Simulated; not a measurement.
# KF: single points about a listed cell, part 2 of 2

A set of self-consistent runs on KF under further strains and shifts, distortions that keep the symmetry, other functionals, to map its energy surface near the listed cell.

DFT PBE, scalar-relativistic, plane waves, PAW.

### Step 7. A change within the space group

The change: strain xx, yy, zz, yz, xz, xy = +0.4, +0.4, +0.4, +0.0, +0.0, +0.0 %.

File input.yaml:

```yaml
crystal:
  lattice:
    - [3.2714042081, 0.0, 0.0]
    - [0.0, 3.2714042081, 0.0]
    - [0.0, 0.0, 3.2714042081]
  atoms:
    - { symbol: K, position: [0.0, 0.0, 0.0] }
    - { symbol: F, position: [0.5, 0.5, 0.5] }
basis:
  ecutwfc: 420
kpoints:
  mp_grid: { grid: [8, 8, 8] }
hamiltonian:
  xc: pbe
scf:
  occupations: { method: gaussian, width: 0.02 }
output:
  forces: true
  stress: true
  eigenvalues: true
  populations: true
```

Output (excerpt; [...] marks lines left out):

```text
Warning: RAYON_NUM_THREADS=1 ignored (pool sized by the plan → 1); use --threads N
[...]
Pseudopotentials: kind: paw
Pseudopotential: K, paw, valence charge 9, recommended cutoff 420 eV (normal), K.paw
Pseudopotential: F, paw, valence charge 7, recommended cutoff 420 eV (normal), F.paw
Functional definition: PBE
[...]
Crystal: 2 atoms, lattice volume = 35.011 Å³
Basis set: ecut = 420 eV, 691 PW (Γ), exchange–correlation on 48×48×48 points (8 copies of the dense FFT grid, shifted against one another)
Bands: 12, of which v1, the nominal top of the filled ones, is band 8 counted from 1 (7 counted from 0)
Symmetry: 48 space group operations
Space group: Pm-3m (ITA 221), of the structure as read, at distance tolerance 3.3e-5 Å
k-points: 35 of 512
[...]
SCF iter   1: F=—  HF=-2348.597048 eV  |F-HF|=—  |Δ(HF+E_count)|=         —  Δρ=7.20e-4  dr2=1.97e-4  ethr=1.77e-3  ⟨swp⟩=6.3  Hψ=2780  notcnv=0
[...]
SCF iter   6: F=-2348.596535 eV  HF=-2348.596535 eV  |F-HF|=3.63e-9  |Δ(HF+E_count)|=   1.16e-7  Δρ=7.31e-6  dr2=1.66e-8  ethr=6.25e-10  ⟨swp⟩=5.0  Hψ=1907  notcnv=0
[...]
SCF converged after 6 iterations
Free energy (F): -2348.596535 eV
[...]
E sigma→0 (E₀):  -2348.596535 eV
Fermi energy:    5.676679 eV
[...]
--- Forces (eV/Å), atoms counted from 1 ---
  atom   1  K     -0.00000000    -0.00000000    -0.00000000
  atom   2  F      0.00000000    -0.00000000     0.00000000
[...]
--- Stress (GPa, compression-positive) ---
       -0.371525      -0.000000       0.000000
        0.000000      -0.371525       0.000000
        0.000000       0.000000      -0.371525
  P = ⅓ Tr σ = -0.3715 GPa (-3.715 kbar)
--- Band table (eV; the first three rows and the last of 35) ---
  k-point 0: bands = ["-24.4550", "-16.3072", "-7.5003", "-7.5003", "-7.5003", "2.5263", "2.5263", "2.5263", "8.7741", "10.8638", "10.8638", "16.1441"]
[...]
--- Löwdin populations: 2 sites ---
  site symbol       q [e]
     0      K      8.1395
     1      F      7.7773
  spilling = 0.005195 (of n_electrons = 16.000000)
```

Wall time 0.84 s (1 thread of an x86-64 CPU, shared host); peak memory 0.32 GiB.

By site:

```csv
atom,Löwdin electrons
K1,8.14
F2,7.78
```

### Step 8. A distortion of lower symmetry

What differs from the listed cell: strain xx, yy, zz, yz, xz, xy = -3.6, -3.6, -3.6, +2.0, +2.0, -2.0 %.

input.yaml: that of step 7 with these lines changed.

```diff
@@ -2,5 +2,5 @@
   lattice:
-    - [3.2714042081, 0.0, 0.0]
-    - [0.0, 3.2714042081, 0.0]
-    - [0.0, 0.0, 3.2714042081]
+    - [3.1412415454, -0.0651791, 0.0651791]
+    - [-0.0651791, 3.1412415454, 0.0651791]
+    - [0.0651791, 0.0651791, 3.1412415454]
   atoms:
@@ -20,2 +20 @@
   eigenvalues: true
-  populations: true
```

Output (excerpt; [...] marks lines left out):

```text
Warning: RAYON_NUM_THREADS=1 ignored (pool sized by the plan → 1); use --threads N
[...]
[... 4 set-up lines as earlier in the session ...]
[...]
Crystal: 2 atoms, lattice volume = 30.955 Å³
Basis set: ecut = 420 eV, 599 PW (Γ), exchange–correlation on 48×48×48 points (8 copies of the dense FFT grid, shifted against one another)
Bands: 12, of which v1, the nominal top of the filled ones, is band 8 counted from 1 (7 counted from 0)
Symmetry: 12 space group operations
Space group: R-3m (ITA 166), of the structure as read, at distance tolerance 3.1e-5 Å
k-points: 65 of 512
[...]
SCF iter   1: F=—  HF=-2348.538964 eV  |F-HF|=—  |Δ(HF+E_count)|=         —  Δρ=1.53e-3  dr2=8.60e-4  ethr=1.77e-3  ⟨swp⟩=6.5  Hψ=5239  notcnv=0
[...]
SCF iter   6: F=-2348.538178 eV  HF=-2348.538178 eV  |F-HF|=3.44e-9  |Δ(HF+E_count)|=   1.09e-8  Δρ=4.45e-6  dr2=4.58e-9  ethr=4.31e-11  ⟨swp⟩=2.0  Hψ=2610  notcnv=0
[...]
SCF converged after 6 iterations
Free energy (F): -2348.538178 eV
[...]
E sigma→0 (E₀):  -2348.538178 eV
Fermi energy:    7.140978 eV
[...]
--- Forces (eV/Å), atoms counted from 1 ---
  atom   1  K     -0.00000000     0.00000000     0.00000000
  atom   2  F      0.00000000    -0.00000000     0.00000000
[...]
--- Stress (GPa, compression-positive) ---
        5.107960       0.883542      -0.883542
        0.883542       5.107960      -0.883542
       -0.883542      -0.883542       5.107960
  P = ⅓ Tr σ = 5.1080 GPa (51.080 kbar)
--- Band table (eV; the first three rows and the last of 65) ---
  k-point 0: bands = ["-23.1609", "-15.4023", "-6.0745", "-6.0213", "-6.0213", "3.5542", "3.5542", "3.5901", "10.6892", "12.0486", "12.0486", "17.8368"]
[...]
```

It took 0.91 s on 1 thread of an x86-64 CPU, shared host; peak memory 0.32 GiB.

### Step 9. A distortion that keeps the symmetry

The change: strain xx, yy, zz, yz, xz, xy = -0.5, -0.5, -0.5, +0.0, +0.0, +0.0 %.

input.yaml: that of step 8 with these lines changed.

```diff
@@ -2,5 +2,5 @@
   lattice:
-    - [3.1412415454, -0.0651791, 0.0651791]
-    - [-0.0651791, 3.1412415454, 0.0651791]
-    - [0.0651791, 0.0651791, 3.1412415454]
+    - [3.242660225, 0.0, 0.0]
+    - [0.0, 3.242660225, 0.0]
+    - [0.0, 0.0, 3.242660225]
   atoms:
```

Output (excerpt; [...] marks lines left out):

```text
Warning: RAYON_NUM_THREADS=1 ignored (pool sized by the plan → 1); use --threads N
[...]
[... 4 set-up lines as earlier in the session ...]
[...]
Crystal: 2 atoms, lattice volume = 34.096 Å³
Basis set: ecut = 420 eV, 691 PW (Γ), exchange–correlation on 48×48×48 points (8 copies of the dense FFT grid, shifted against one another)
Bands: 12, of which v1, the nominal top of the filled ones, is band 8 counted from 1 (7 counted from 0)
[... 2 set-up lines as earlier in the session ...]
k-points: 35 of 512
[...]
SCF iter   1: F=—  HF=-2348.596719 eV  |F-HF|=—  |Δ(HF+E_count)|=         —  Δρ=7.88e-4  dr2=2.40e-4  ethr=1.77e-3  ⟨swp⟩=6.3  Hψ=2771  notcnv=0
[...]
SCF iter   6: F=-2348.596200 eV  HF=-2348.596200 eV  |F-HF|=6.00e-8  |Δ(HF+E_count)|=   5.56e-7  Δρ=8.66e-6  dr2=2.30e-8  ethr=6.25e-10  ⟨swp⟩=3.0  Hψ=1547  notcnv=0
[...]
SCF converged after 6 iterations
Free energy (F): -2348.596200 eV
[...]
E sigma→0 (E₀):  -2348.596200 eV
Fermi energy:    5.974294 eV
[...]
--- Forces (eV/Å), atoms counted from 1 ---
  atom   1  K      0.00000000    -0.00000000    -0.00000000
  atom   2  F      0.00000000     0.00000000    -0.00000000
[...]
--- Stress (GPa, compression-positive) ---
        0.508141       0.000000       0.000000
        0.000000       0.508141       0.000000
        0.000000       0.000000       0.508141
  P = ⅓ Tr σ = 0.5081 GPa (5.081 kbar)
--- Band table (eV; the first three rows and the last of 35) ---
  k-point 0: bands = ["-24.1871", "-16.1236", "-7.2005", "-7.2005", "-7.2005", "2.7365", "2.7365", "2.7365", "9.1628", "11.1041", "11.1041", "16.5087"]
[...]
```

It took 0.63 s on 1 thread of an x86-64 CPU, shared host; peak memory 0.33 GiB.

### Step 10. A distortion that keeps the symmetry

Against the listed cell: strain xx, yy, zz, yz, xz, xy = +0.5, +0.5, +0.5, +0.0, +0.0, +0.0 %.

input.yaml: that of step 9 with these lines changed.

```diff
@@ -2,5 +2,5 @@
   lattice:
-    - [3.242660225, 0.0, 0.0]
-    - [0.0, 3.242660225, 0.0]
-    - [0.0, 0.0, 3.242660225]
+    - [3.276194872, 0.0, 0.0]
+    - [0.0, 3.276194872, 0.0]
+    - [0.0, 0.0, 3.276194872]
   atoms:
```

Output (excerpt; [...] marks lines left out):

```text
Warning: RAYON_NUM_THREADS=1 ignored (pool sized by the plan → 1); use --threads N
[...]
[... 4 set-up lines as earlier in the session ...]
[...]
Crystal: 2 atoms, lattice volume = 35.165 Å³
Basis set: ecut = 420 eV, 691 PW (Γ), exchange–correlation on 48×48×48 points (8 copies of the dense FFT grid, shifted against one another)
Bands: 12, of which v1, the nominal top of the filled ones, is band 8 counted from 1 (7 counted from 0)
[... 2 set-up lines as earlier in the session ...]
k-points: 35 of 512
[...]
SCF iter   1: F=—  HF=-2348.596633 eV  |F-HF|=—  |Δ(HF+E_count)|=         —  Δρ=7.35e-4  dr2=2.07e-4  ethr=1.77e-3  ⟨swp⟩=6.3  Hψ=2770  notcnv=0
[...]
SCF iter   6: F=-2348.596148 eV  HF=-2348.596148 eV  |F-HF|=5.21e-8  |Δ(HF+E_count)|=   5.19e-7  Δρ=7.19e-6  dr2=1.59e-8  ethr=6.25e-10  ⟨swp⟩=2.6  Hψ=1396  notcnv=0
[...]
SCF converged after 6 iterations
Free energy (F): -2348.596148 eV
[...]
E sigma→0 (E₀):  -2348.596148 eV
Fermi energy:    5.628414 eV
[...]
--- Forces (eV/Å), atoms counted from 1 ---
  atom   1  K     -0.00000000     0.00000000     0.00000000
  atom   2  F      0.00000000    -0.00000000    -0.00000000
[...]
--- Stress (GPa, compression-positive) ---
       -0.506715       0.000000       0.000000
        0.000000      -0.506715       0.000000
        0.000000       0.000000      -0.506715
  P = ⅓ Tr σ = -0.5067 GPa (-5.067 kbar)
--- Band table (eV; the first three rows and the last of 35) ---
  k-point 0: bands = ["-24.4990", "-16.3371", "-7.5494", "-7.5494", "-7.5494", "2.4922", "2.4922", "2.4922", "8.7111", "10.8244", "10.8244", "16.0843"]
[...]
```

It took 0.52 s on 1 thread of an x86-64 CPU, shared host; peak memory 0.33 GiB.

### Step 11. All points side by side

What follows sums up all 2 parts.

| step | case | energy (meV/atom) | pressure (GPa) | largest force (eV/Å) | gap on the mesh (eV) |
| --- | --- | --- | --- | --- | --- |
| 2 | a distortion of lower symmetry | +0.0 | 7.8 | 0.34 | 6.72 |
| 3 | functional and cell changed: r2SCAN | n/a | -3.9 | 0.00 | 6.81 |
| 4 | a distortion that keeps the symmetry | -82.2 | 2.8 | 0.00 | 6.80 |
| 5 | a distortion of lower symmetry | -38.6 | 2.2 | 0.62 | 6.12 |
| 6 | a change within a subgroup | +7.5 | 5.9 | 1.00 | 6.54 |
| 7 | a change within the space group | -91.9 | -0.4 | 0.00 | 6.20 |
| 8 | a distortion of lower symmetry | -62.8 | 5.1 | 0.00 | 7.10 |
| 9 | a distortion that keeps the symmetry | -91.8 | 0.5 | 0.00 | 6.38 |
| 10 | a distortion that keeps the symmetry | -91.7 | -0.5 | 0.00 | 6.17 |

Energies are counted from step 2, with the smearing taken to zero. Other atoms or functionals have another zero of energy (n/a). 

What this shows: Among the distorted cells of the listed formula and level the largest force, 1.00 eV/Å, comes in step 6, shared by 2 atoms. Among the distorted cells of the listed formula and level the gap runs from 6.12 eV to 7.10 eV.

The gaps are Kohn-Sham values of a semilocal functional, not quasiparticle or optical gaps. Such gaps usually fall short of the measured ones.
